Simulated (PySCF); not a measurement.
**TiCl4: electronic excitations at several levels of theory**

Aim: compute the electronic excitations of TiCl4 (`[Cl][Ti]([Cl])([Cl])[Cl]`) at several levels, and see how far they spread and what each costs.

Computed with PySCF 2.14.0, with density-fitted response routines of our own, on a single molecule in the gas phase. Atoms count from 0, in the outputs and in this text.

**Measured values to compare with.**

From NIST CCCBDB Release 22 (SRD 101), experimental polarizabilities, for the gas: polarisability 15.001 Å³.

How close the calculation comes is told below.

## Step 1: The starting structure

5 atoms, charge 0, multiplicity 1; geometry from: GFN2-xTB. The atoms were then displaced at random by about 0.03 Å, so the start is not that level's minimum.

Bonds of the start (Å): Cl0–Ti1 2.21, Ti1–Cl2 2.14, Ti1–Cl3 2.05, Ti1–Cl4 2.12.

## Step 2: Optimising the geometry at PBE0-D3(BJ)/def2-SVP

Job settings and geometry (Å):

```
{"job": {"xc": "PBE0", "basis": "def2-SVP", "d3": "d3bj", "grid": 1, "shake": 0.03, "kind": "geom"}, "charge": 0, "multiplicity": 1}
Cl     1.888690    -0.853110     0.729640
Ti    -0.014450    -0.011330    -0.013200
Cl    -1.071390    -1.499370    -1.125480
Cl    -1.095210     0.626680     1.608440
Cl     0.384450     1.632360    -1.295890
```

Launch:

```console
$ OMP_NUM_THREADS=1 python probes_run.py task.json out
```

This one command runs all jobs of the session in turn.

Output:

```text
step   0  E = -2689.04654090  max force = 0.038534
step   1  E = -2689.05146678  max force = 0.009235
step   2  E = -2689.05176872  max force = 0.001474
step   3  E = -2689.05177705  max force = 0.001417
step   4  E = -2689.05177766  max force = 0.001100
step   5  E = -2689.05178028  max force = 0.000701
step   6  E = -2689.05178153  max force = 0.000602
step   7  E = -2689.05178248  max force = 0.000551
step   8  E = -2689.05178316  max force = 0.000528
optimisation converged
```

Wall time 44 s (1 thread of Arm Neoverse V1, shared host); peak memory 0.41 GiB.

Along the way:

| step | energy from step 0 (eV) | largest force component (eV/Å) |
| --- | --- | --- |
| 0 | 0.0000 | 1.9815 |
| 1 | -0.1340 | 0.4749 |
| 2 | -0.1423 | 0.0758 |
| 3 | -0.1425 | 0.0729 |
| 4 | -0.1425 | 0.0566 |
| 5 | -0.1426 | 0.0360 |
| 6 | -0.1426 | 0.0310 |
| 7 | -0.1426 | 0.0283 |
| 8 | -0.1426 | 0.0272 |

Close pairs (by a distance rule), those that changed most:

```csv
bond,before (Å),after (Å),change (Å)
Ti1–Cl3,2.051,2.155,+0.104
Cl0–Ti1,2.210,2.153,-0.057
Ti1–Cl4,2.123,2.152,+0.030
Ti1–Cl2,2.137,2.154,+0.017
```

The end geometry stands in the next job.

```
                         at the end point                value
  point group (found at 0.08 Å tolerance)                   Td
rotational constants (GHz, main isotopes)  1.176, 1.171, 1.159
                        dipole moment (D)                 0.01
```

## Step 3: Excited states and response: HF/def2-SVPD

Job settings and geometry (Å):

```
{"job": {"kind": "uv", "xc": "HF", "basis": "def2-SVPD", "ip": true}, "charge": 0, "multiplicity": 1}
Cl     1.907525    -0.783827     0.668339
Ti     0.015889    -0.022445    -0.021106
Cl    -1.011410    -1.558257    -1.128382
Cl    -1.195289     0.569976     1.659570
Cl     0.375375     1.689783    -1.274911
```

Level: TDDFT HF/def2-SVPD, vertical, gas phase, core orbitals frozen in the response.

Output:

```text
final grid: 60240 points
cycle   1  E = -2685.6813234730  dE =  3.496e-01  |g| = 8.975e-01  |ddm| = 2.657e+00
cycle   2  E = -2684.6368001216  dE =  1.045e+00  |g| = 2.587e+00  |ddm| = 2.793e+00
cycle   3  E = -2685.9711497268  dE = -1.334e+00  |g| = 1.790e-01  |ddm| = 1.537e+00
cycle   4  E = -2685.9811871759  dE = -1.004e-02  |g| = 2.667e-02  |ddm| = 2.112e-01
cycle   5  E = -2685.9816444256  dE = -4.572e-04  |g| = 1.093e-02  |ddm| = 5.337e-02
cycle   6  E = -2685.9817992258  dE = -1.548e-04  |g| = 3.474e-03  |ddm| = 3.265e-02
cycle   7  E = -2685.9818179137  dE = -1.869e-05  |g| = 9.788e-04  |ddm| = 1.286e-02
cycle   8  E = -2685.9818190429  dE = -1.129e-06  |g| = 2.079e-04  |ddm| = 3.301e-03
cycle   9  E = -2685.9818190817  dE = -3.880e-08  |g| = 5.479e-05  |ddm| = 7.055e-04
cycle  10  E = -2685.9818190829  dE = -1.242e-09  |g| = 1.104e-05  |ddm| = 8.360e-05
cycle  11  E = -2685.9818190830  dE = -7.185e-11  |g| = 4.036e-06  |ddm| = 1.786e-05
converged SCF energy = -2685.9818190830

Static polarisability (au): isotropic 84.016, principal 83.531 84.137 84.381

Singlet excitations
state   eV       nm        f      main configurations
  1   6.2828    197.3   0.00001   H->L 0.70
  2   6.2912    197.1   0.00002   H-2->L+1 0.28, H-1->L+1 0.22, H-1->L 0.20
  3   6.2952    197.0   0.00002   H-2->L+1 0.34, H-1->L+1 0.31, H-2->L 0.13
  4   6.4154    193.3   0.00026   H-8->L 0.31, H-9->L+1 0.10, H-9->L 0.08
  5   6.4168    193.2   0.00055   H-9->L 0.24, H-8->L 0.17, H-8->L+1 0.09
  6   6.4204    193.1   0.00004   H-10->L+1 0.47, H-9->L+1 0.08
  7   6.5028    190.7   0.02576   H->L+1 0.64
  8   6.5079    190.5   0.02524   H-1->L 0.41, H-2->L+1 0.14
  9   6.5127    190.4   0.02458   H-2->L 0.51, H-1->L+1 0.18
 10   6.5721    188.7   0.00000   H-2->L+2 0.28, H-1->L+3 0.19, H-6->L+1 0.18

Triplet excitations (Tamm-Dancoff, eV): 5.8078 5.8126 5.8178 6.0702
Vertical ionisation energy (delta-SCF) = 11.6316 eV
```

Run time: 26 s. Hardware: 1 thread of Arm Neoverse V1, shared host; peak memory 0.58 GiB.

The orbitals next to the gap, with their largest atomic shares:

| orbital | eV | atoms |
| --- | --- | --- |
| HOMO−3 | -14.17 | Cl2 30 %, Cl3 30 %, Cl4 16 % |
| HOMO−2 | -12.95 | Cl2 35 %, Cl4 34 %, Cl0 16 % |
| HOMO−1 | -12.95 | Cl3 37 %, Cl0 32 %, Cl2 22 % |
| HOMO | -12.94 | Cl4 32 %, Cl0 26 %, Cl3 25 % |
| LUMO | -0.17 | Ti1 78 %, Cl0 6 %, Cl3 6 % |
| LUMO+1 | -0.17 | Ti1 78 %, Cl4 6 %, Cl0 6 % |
| LUMO+2 | 0.07 | Ti1 67 %, Cl3 9 %, Cl0 8 % |

With each of the 10 states as a Gaussian band of 0.4 eV half-width at 1/e, the curve within the window shown has maxima at 190 nm (ε 3,100) L/(mol cm). Beyond the last state computed it falls off for lack of states. The curve at chosen wavelengths:

| nm | ε (L/mol/cm) |
| --- | --- |
| 180 | 1344 |
| 181 | 1584 |
| 183 | 2075 |
| 184 | 2310 |
| 186 | 2717 |
| 187 | 2874 |
| 189 | 3065 |
| 190 | 3094 |
| 192 | 3018 |
| 193 | 2920 |
| 195 | 2627 |
| 196 | 2444 |
| 198 | 2043 |
| 199 | 1835 |
| 201 | 1434 |
| 202 | 1248 |
| 204 | 918 |
| 205 | 776 |
| 207 | 540 |
| 208 | 444 |
| 210 | 294 |
| 211 | 236 |
| 213 | 149 |
| 214 | 117 |
| 216 | 71 |
| 217 | 55 |

Further results of this job:

| property | computed | measured |
| --- | --- | --- |
| dipole moment (D) | 0.01 | – |
| polarisability (Å³) | 12.45 | 15.00 |
| HOMO–LUMO gap (eV) | 12.77 | – |
| −ε(HOMO) (eV) | 12.94 | – |

Measured: gas; NIST CCCBDB Release 22 (SRD 101), experimental polarizabilities.

## Step 4: TDDFT and polarisability: LDA/def2-SVPD

Job settings and geometry (Å):

```
{"job": {"kind": "uv", "xc": "LDA", "basis": "def2-SVPD", "ip": true}, "charge": 0, "multiplicity": 1}
Cl     1.907525    -0.783827     0.668339
Ti     0.015889    -0.022445    -0.021106
Cl    -1.011410    -1.558257    -1.128382
Cl    -1.195289     0.569976     1.659570
Cl     0.375375     1.689783    -1.274911
```

Method: TDDFT LDA/def2-SVPD, vertical, gas phase, core orbitals frozen in the response.

Output:

```text
coarse grid: 32720 points
cycle   1  E = -2681.9128958117  dE =  2.903e-01  |g| = 4.068e-01  |ddm| = 3.010e+00
cycle   2  E = -2680.1413745388  dE =  1.772e+00  |g| = 3.244e+00  |ddm| = 1.996e+00
cycle   3  E = -2681.9409701913  dE = -1.800e+00  |g| = 2.545e-01  |ddm| = 1.522e+00
cycle   4  E = -2681.9509074568  dE = -9.937e-03  |g| = 1.810e-01  |ddm| = 2.931e-01
cycle   5  E = -2681.9587628243  dE = -7.855e-03  |g| = 2.846e-02  |ddm| = 1.382e-01
cycle   6  E = -2681.9589591410  dE = -1.963e-04  |g| = 4.376e-03  |ddm| = 1.974e-02
cycle   7  E = -2681.9589640711  dE = -4.930e-06  |g| = 1.061e-03  |ddm| = 4.987e-03
final grid: 60240 points
cycle   8  E = -2681.9589145408  dE =  7.533e-06  |g| = 5.482e-03  |ddm| = 5.130e-03
cycle   9  E = -2681.9586432633  dE =  2.713e-04  |g| = 3.316e-02  |ddm| = 2.701e-02
cycle  10  E = -2681.9589210561  dE = -2.778e-04  |g| = 1.993e-03  |ddm| = 2.300e-02
cycle  11  E = -2681.9589224392  dE = -1.383e-06  |g| = 9.516e-05  |ddm| = 2.463e-03
cycle  12  E = -2681.9589224414  dE = -2.171e-09  |g| = 2.849e-05  |ddm| = 5.299e-05
cycle  13  E = -2681.9589224416  dE = -1.928e-10  |g| = 4.950e-06  |ddm| = 1.923e-05
converged SCF energy = -2681.9589224416

Static polarisability (au): isotropic 97.695, principal 97.065 97.856 98.164

Singlet excitations
state   eV       nm        f      main configurations
  1   3.6356    341.0   0.00000   H->L 0.97
  2   3.6466    340.0   0.00000   H-1->L+1 0.59, H-1->L 0.28, H-2->L 0.10
  3   3.6515    339.5   0.00000   H-2->L+1 0.77, H-2->L 0.09, H-1->L 0.08
  4   3.8445    322.5   0.01606   H->L+1 0.75
  5   3.8469    322.3   0.01623   H-2->L 0.36, H-1->L+1 0.24, H-1->L 0.16
  6   3.8486    322.2   0.01645   H-1->L 0.38, H-2->L 0.31, H-2->L+1 0.18
  7   4.4527    278.4   0.00000   H-1->L+3 0.27, H-2->L+2 0.24, H->L+4 0.22
  8   4.4605    278.0   0.00001   H-3->L+1 0.45, H-2->L+3 0.24, H-1->L+2 0.13
  9   4.4669    277.6   0.00010   H->L+2 0.25, H-4->L 0.19, H-4->L+1 0.17
 10   4.4697    277.4   0.00005   H-5->L 0.36, H->L+3 0.26, H-1->L+4 0.12

Triplet excitations (Tamm-Dancoff, eV): 3.5074 3.5083 3.5112 3.5643
Vertical ionisation energy (delta-SCF) = 11.2180 eV
Vertical electron affinity (delta-SCF) = 1.8831 eV
```

It took 52 s on 1 thread of Arm Neoverse V1, shared host; peak memory 0.51 GiB.

Key values: HOMO -8.50 eV, LUMO -4.90 eV; lowest singlet 3.64 eV.

## Step 5: Ultraviolet spectrum: PBE/def2-SVPD

Job settings and geometry (Å):

```
{"job": {"kind": "uv", "xc": "PBE", "basis": "def2-SVPD", "ip": true}, "charge": 0, "multiplicity": 1}
Cl     1.907525    -0.783827     0.668339
Ti     0.015889    -0.022445    -0.021106
Cl    -1.011410    -1.558257    -1.128382
Cl    -1.195289     0.569976     1.659570
Cl     0.375375     1.689783    -1.274911
```

Level: TDDFT PBE/def2-SVPD, vertical, gas phase, core orbitals frozen in the response.

Output:

```text
coarse grid: 32720 points
cycle   1  E = -2688.8628701612  dE =  3.075e-01  |g| = 4.749e-01  |ddm| = 2.965e+00
cycle   2  E = -2684.9001581651  dE =  3.963e+00  |g| = 4.889e+00  |ddm| = 2.658e+00
cycle   3  E = -2688.8834642833  dE = -3.983e+00  |g| = 4.222e-01  |ddm| = 1.999e+00
cycle   4  E = -2688.9242706788  dE = -4.081e-02  |g| = 9.255e-02  |ddm| = 3.605e-01
cycle   5  E = -2688.9259487013  dE = -1.678e-03  |g| = 4.345e-02  |ddm| = 9.283e-02
cycle   6  E = -2688.9264408418  dE = -4.921e-04  |g| = 3.630e-03  |ddm| = 3.085e-02
cycle   7  E = -2688.9264433113  dE = -2.470e-06  |g| = 1.949e-03  |ddm| = 5.211e-03
final grid: 60240 points
cycle   8  E = -2688.9263593612  dE =  2.301e-05  |g| = 9.478e-03  |ddm| = 9.320e-03
cycle   9  E = -2688.9255811859  dE =  7.782e-04  |g| = 5.602e-02  |ddm| = 4.648e-02
cycle  10  E = -2688.9263773320  dE = -7.961e-04  |g| = 4.225e-03  |ddm| = 3.930e-02
cycle  11  E = -2688.9263835796  dE = -6.248e-06  |g| = 2.448e-04  |ddm| = 5.234e-03
cycle  12  E = -2688.9263835940  dE = -1.440e-08  |g| = 6.479e-05  |ddm| = 1.248e-04
cycle  13  E = -2688.9263835950  dE = -1.061e-09  |g| = 7.507e-06  |ddm| = 4.746e-05
cycle  14  E = -2688.9263835950  dE = -1.091e-11  |g| = 2.110e-06  |ddm| = 8.377e-06
converged SCF energy = -2688.9263835950

Static polarisability (au): isotropic 97.263, principal 96.637 97.422 97.729

Singlet excitations
state   eV       nm        f      main configurations
  1   3.6707    337.8   0.00000   H->L 0.97
  2   3.6819    336.7   0.00000   H-1->L+1 0.59, H-1->L 0.28, H-2->L 0.11
  3   3.6868    336.3   0.00001   H-2->L+1 0.77, H-2->L 0.09, H-1->L 0.08
  4   3.8729    320.1   0.01597   H->L+1 0.73
  5   3.8751    320.0   0.01612   H-2->L 0.38, H-1->L+1 0.23, H-1->L 0.14
  6   3.8767    319.8   0.01635   H-1->L 0.40, H-2->L 0.28, H-2->L+1 0.18
  7   4.4809    276.7   0.00001   H-3->L+1 0.54, H-1->L+2 0.19
  8   4.4872    276.3   0.00003   H-4->L 0.17, H-2->L+2 0.13, H-5->L+1 0.12
  9   4.4877    276.3   0.00004   H-4->L+1 0.18, H-5->L 0.11, H->L+2 0.09
 10   4.4902    276.1   0.00002   H-5->L 0.32, H-2->L+2 0.10, H->L+3 0.09

Triplet excitations (Tamm-Dancoff, eV): 3.5205 3.5214 3.5243 3.5885
Vertical electron affinity (delta-SCF) = 1.8740 eV
```

It took 70 s on 1 thread of Arm Neoverse V1, shared host; peak memory 0.45 GiB.

Key values: HOMO -8.38 eV, LUMO -4.75 eV; lowest singlet 3.67 eV.

## Step 6: TDDFT and polarisability: B3LYP/def2-SVPD

Job settings and geometry (Å):

```
{"job": {"kind": "uv", "xc": "B3LYP", "basis": "def2-SVPD", "ip": true}, "charge": 0, "multiplicity": 1}
Cl     1.907525    -0.783827     0.668339
Ti     0.015889    -0.022445    -0.021106
Cl    -1.011410    -1.558257    -1.128382
Cl    -1.195289     0.569976     1.659570
Cl     0.375375     1.689783    -1.274911
```

Level: TDDFT B3LYP/def2-SVPD, vertical, gas phase, core orbitals frozen in the response.

Output:

```text
coarse grid: 32720 points
cycle   1  E = -2689.7932698494  dE =  3.813e-01  |g| = 7.014e-01  |ddm| = 2.810e+00
cycle   2  E = -2681.1526684189  dE =  8.641e+00  |g| = 6.866e+00  |ddm| = 3.848e+00
cycle   3  E = -2689.7193410606  dE = -8.567e+00  |g| = 1.038e+00  |ddm| = 2.716e+00
cycle   4  E = -2689.9335255026  dE = -2.142e-01  |g| = 2.717e-01  |ddm| = 4.915e-01
cycle   5  E = -2689.9515321277  dE = -1.801e-02  |g| = 2.173e-02  |ddm| = 2.065e-01
cycle   6  E = -2689.9516372487  dE = -1.051e-04  |g| = 6.812e-03  |ddm| = 2.943e-02
cycle   7  E = -2689.9516502458  dE = -1.300e-05  |g| = 2.101e-03  |ddm| = 8.406e-03
cycle   8  E = -2689.9516514607  dE = -1.215e-06  |g| = 1.310e-04  |ddm| = 2.010e-03
final grid: 60240 points
cycle   9  E = -2689.9515791853  dE = -7.353e-08  |g| = 2.051e-04  |ddm| = 1.868e-03
cycle  10  E = -2689.9515790644  dE =  1.208e-07  |g| = 7.047e-04  |ddm| = 6.908e-04
cycle  11  E = -2689.9515791944  dE = -1.300e-07  |g| = 1.118e-04  |ddm| = 5.760e-04
cycle  12  E = -2689.9515791976  dE = -3.225e-09  |g| = 2.145e-05  |ddm| = 1.281e-04
cycle  13  E = -2689.9515791978  dE = -1.401e-10  |g| = 6.053e-06  |ddm| = 3.281e-05
converged SCF energy = -2689.9515791978

Static polarisability (au): isotropic 94.663, principal 94.056 94.814 95.118

Singlet excitations
state   eV       nm        f      main configurations
  1   4.0513    306.0   0.00000   H->L 0.97
  2   4.0624    305.2   0.00001   H-1->L+1 0.56, H-1->L 0.28, H-2->L 0.12
  3   4.0674    304.8   0.00001   H-2->L+1 0.75, H-2->L 0.09
  4   4.2713    290.3   0.01776   H->L+1 0.73, H-1->L+1 0.08
  5   4.2727    290.2   0.01793   H-2->L 0.43, H-1->L+1 0.22, H->L+1 0.14
  6   4.2740    290.1   0.01818   H-1->L 0.45, H-2->L 0.22, H-2->L+1 0.19
  7   4.7961    258.5   0.00000   H-2->L+2 0.28, H-1->L+3 0.25, H->L+4 0.17
  8   4.8118    257.7   0.00002   H-2->L+3 0.31, H-1->L+2 0.24, H-3->L+1 0.22
  9   4.8164    257.4   0.00012   H->L+2 0.39, H-4->L 0.14, H-2->L+4 0.14
 10   4.8203    257.2   0.00007   H->L+3 0.41, H-5->L 0.23, H-1->L+4 0.17

Triplet excitations (Tamm-Dancoff, eV): 3.8816 3.8826 3.8864 3.9646
Vertical ionisation energy (delta-SCF) = 11.4656 eV
Vertical electron affinity (delta-SCF) = 2.4830 eV
```

It took 65 s on 1 thread of Arm Neoverse V1, shared host; peak memory 0.61 GiB.

This run: HOMO -9.44 eV, LUMO -4.17 eV; lowest singlet 4.05 eV.

## Step 7: Excited states and response: PBE0/def2-SVPD

Job settings and geometry (Å):

```
{"job": {"kind": "uv", "xc": "PBE0", "basis": "def2-SVPD", "ip": true}, "charge": 0, "multiplicity": 1}
Cl     1.907525    -0.783827     0.668339
Ti     0.015889    -0.022445    -0.021106
Cl    -1.011410    -1.558257    -1.128382
Cl    -1.195289     0.569976     1.659570
Cl     0.375375     1.689783    -1.274911
```

With the program's defaults for keys left out, this is: TDDFT PBE0/def2-SVPD, vertical, gas phase, core orbitals frozen in the response.

Output:

```text
coarse grid: 32720 points
cycle   1  E = -2688.9074777736  dE =  3.723e-01  |g| = 7.030e-01  |ddm| = 2.828e+00
cycle   2  E = -2681.0815732810  dE =  7.826e+00  |g| = 6.630e+00  |ddm| = 3.746e+00
cycle   3  E = -2688.8551797956  dE = -7.774e+00  |g| = 9.925e-01  |ddm| = 2.594e+00
cycle   4  E = -2689.0589370967  dE = -2.038e-01  |g| = 2.230e-01  |ddm| = 4.963e-01
cycle   5  E = -2689.0712982825  dE = -1.236e-02  |g| = 2.577e-02  |ddm| = 1.740e-01
cycle   6  E = -2689.0714512757  dE = -1.530e-04  |g| = 8.720e-03  |ddm| = 2.794e-02
cycle   7  E = -2689.0714708417  dE = -1.957e-05  |g| = 2.333e-03  |ddm| = 6.855e-03
cycle   8  E = -2689.0714722506  dE = -1.409e-06  |g| = 5.705e-04  |ddm| = 2.434e-03
final grid: 60240 points
cycle   9  E = -2689.0714371958  dE =  7.826e-07  |g| = 1.848e-03  |ddm| = 2.124e-03
cycle  10  E = -2689.0714251991  dE =  1.200e-05  |g| = 6.961e-03  |ddm| = 6.753e-03
cycle  11  E = -2689.0714380976  dE = -1.290e-05  |g| = 2.822e-04  |ddm| = 5.388e-03
cycle  12  E = -2689.0714381222  dE = -2.466e-08  |g| = 3.109e-05  |ddm| = 3.706e-04
cycle  13  E = -2689.0714381226  dE = -3.211e-10  |g| = 4.925e-06  |ddm| = 4.134e-05
converged SCF energy = -2689.0714381226

Static polarisability (au): isotropic 93.197, principal 92.604 93.348 93.639

Singlet excitations
state   eV       nm        f      main configurations
  1   4.2175    294.0   0.00000   H->L 0.97
  2   4.2281    293.2   0.00000   H-1->L+1 0.58, H-1->L 0.27, H-2->L 0.11
  3   4.2327    292.9   0.00000   H-2->L+1 0.75, H-2->L 0.09
  4   4.4450    278.9   0.01898   H->L+1 0.81
  5   4.4466    278.8   0.01911   H-2->L 0.39, H-1->L+1 0.26, H-1->L 0.17
  6   4.4482    278.7   0.01937   H-1->L 0.40, H-2->L 0.30, H-2->L+1 0.18
  7   4.9561    250.2   0.00000   H-1->L+3 0.24, H-2->L+2 0.24, H-1->L+2 0.18
  8   4.9666    249.6   0.00002   H-2->L+3 0.31, H-3->L+1 0.26, H-1->L+2 0.19
  9   4.9712    249.4   0.00009   H->L+2 0.34, H-4->L 0.16, H-2->L+4 0.12
 10   4.9747    249.2   0.00006   H->L+3 0.37, H-5->L 0.26, H-1->L+4 0.15

Triplet excitations (Tamm-Dancoff, eV): 4.0218 4.0238 4.0278 4.1205
Vertical ionisation energy (delta-SCF) = 11.6125 eV
Vertical electron affinity (delta-SCF) = 2.6013 eV
```

Run time: 67 s. Hardware: 1 thread of Arm Neoverse V1, shared host; peak memory 0.61 GiB.

In short: HOMO -9.75 eV, LUMO -4.00 eV; lowest singlet 4.22 eV.

## Step 8: Ultraviolet spectrum: BHandHLYP/def2-SVPD

Job settings and geometry (Å):

```
{"job": {"kind": "uv", "xc": "BHandHLYP", "basis": "def2-SVPD", "ip": true}, "charge": 0, "multiplicity": 1}
Cl     1.907525    -0.783827     0.668339
Ti     0.015889    -0.022445    -0.021106
Cl    -1.011410    -1.558257    -1.128382
Cl    -1.195289     0.569976     1.659570
Cl     0.375375     1.689783    -1.274911
```

Level: TDDFT BHandHLYP/def2-SVPD, vertical, gas phase, core orbitals frozen in the response.

Output:

```text
coarse grid: 32720 points
cycle   1  E = -2689.5796730572  dE =  4.186e-01  |g| = 8.228e-01  |ddm| = 2.710e+00
cycle   2  E = -2682.9774750414  dE =  6.602e+00  |g| = 6.229e+00  |ddm| = 3.794e+00
cycle   3  E = -2689.6307698757  dE = -6.653e+00  |g| = 9.170e-01  |ddm| = 2.454e+00
cycle   4  E = -2689.8193213924  dE = -1.886e-01  |g| = 1.521e-01  |ddm| = 5.342e-01
cycle   5  E = -2689.8254793356  dE = -6.158e-03  |g| = 1.771e-02  |ddm| = 1.406e-01
cycle   6  E = -2689.8255741478  dE = -9.481e-05  |g| = 7.100e-03  |ddm| = 2.289e-02
cycle   7  E = -2689.8255905430  dE = -1.640e-05  |g| = 1.313e-03  |ddm| = 6.527e-03
cycle   8  E = -2689.8255918843  dE = -1.341e-06  |g| = 5.197e-04  |ddm| = 3.378e-03
final grid: 60240 points
cycle   9  E = -2689.8255470581  dE =  5.088e-08  |g| = 8.866e-04  |ddm| = 1.687e-03
cycle  10  E = -2689.8255460689  dE =  9.892e-07  |g| = 2.102e-03  |ddm| = 2.654e-03
cycle  11  E = -2689.8255472754  dE = -1.207e-06  |g| = 1.992e-04  |ddm| = 1.875e-03
cycle  12  E = -2689.8255472873  dE = -1.184e-08  |g| = 2.691e-05  |ddm| = 2.265e-04
cycle  13  E = -2689.8255472886  dE = -1.291e-09  |g| = 2.598e-06  |ddm| = 1.209e-04
cycle  14  E = -2689.8255472886  dE = -7.276e-12  |g| = 9.871e-07  |ddm| = 7.712e-06
converged SCF energy = -2689.8255472886

Static polarisability (au): isotropic 90.236, principal 89.671 90.376 90.660

Singlet excitations
state   eV       nm        f      main configurations
  1   4.7992    258.3   0.00000   H->L 0.94
  2   4.8094    257.8   0.00000   H-1->L+1 0.52, H-1->L 0.27, H-2->L 0.11
  3   4.8138    257.6   0.00000   H-2->L+1 0.71, H-1->L+1 0.10, H-2->L 0.09
  4   5.0394    246.0   0.02090   H->L+1 0.84
  5   5.0405    246.0   0.02085   H-2->L 0.44, H-1->L+1 0.29, H-1->L 0.14
  6   5.0416    245.9   0.02121   H-1->L 0.41, H-2->L 0.27, H-2->L+1 0.17
  7   5.3549    231.5   0.00002   H-1->L+2 0.27, H-3->L+1 0.18, H-1->L+3 0.13
  8   5.3596    231.3   0.00006   H->L+2 0.24, H-1->L+4 0.13, H-4->L 0.12
  9   5.3599    231.3   0.00001   H-2->L+2 0.32, H-2->L+3 0.17, H-6->L+1 0.11
 10   5.3616    231.2   0.00004   H->L+3 0.30, H-5->L 0.20, H-1->L+4 0.14

Triplet excitations (Tamm-Dancoff, eV): 4.5585 4.5610 4.5660 4.6913
Vertical ionisation energy (delta-SCF) = 11.9734 eV
Vertical electron affinity (delta-SCF) = 3.2399 eV
```

It took 88 s on 1 thread of Arm Neoverse V1, shared host; peak memory 0.61 GiB.

In short: HOMO -10.94 eV, LUMO -3.00 eV; lowest singlet 4.80 eV.

[end of part 1 of 2]
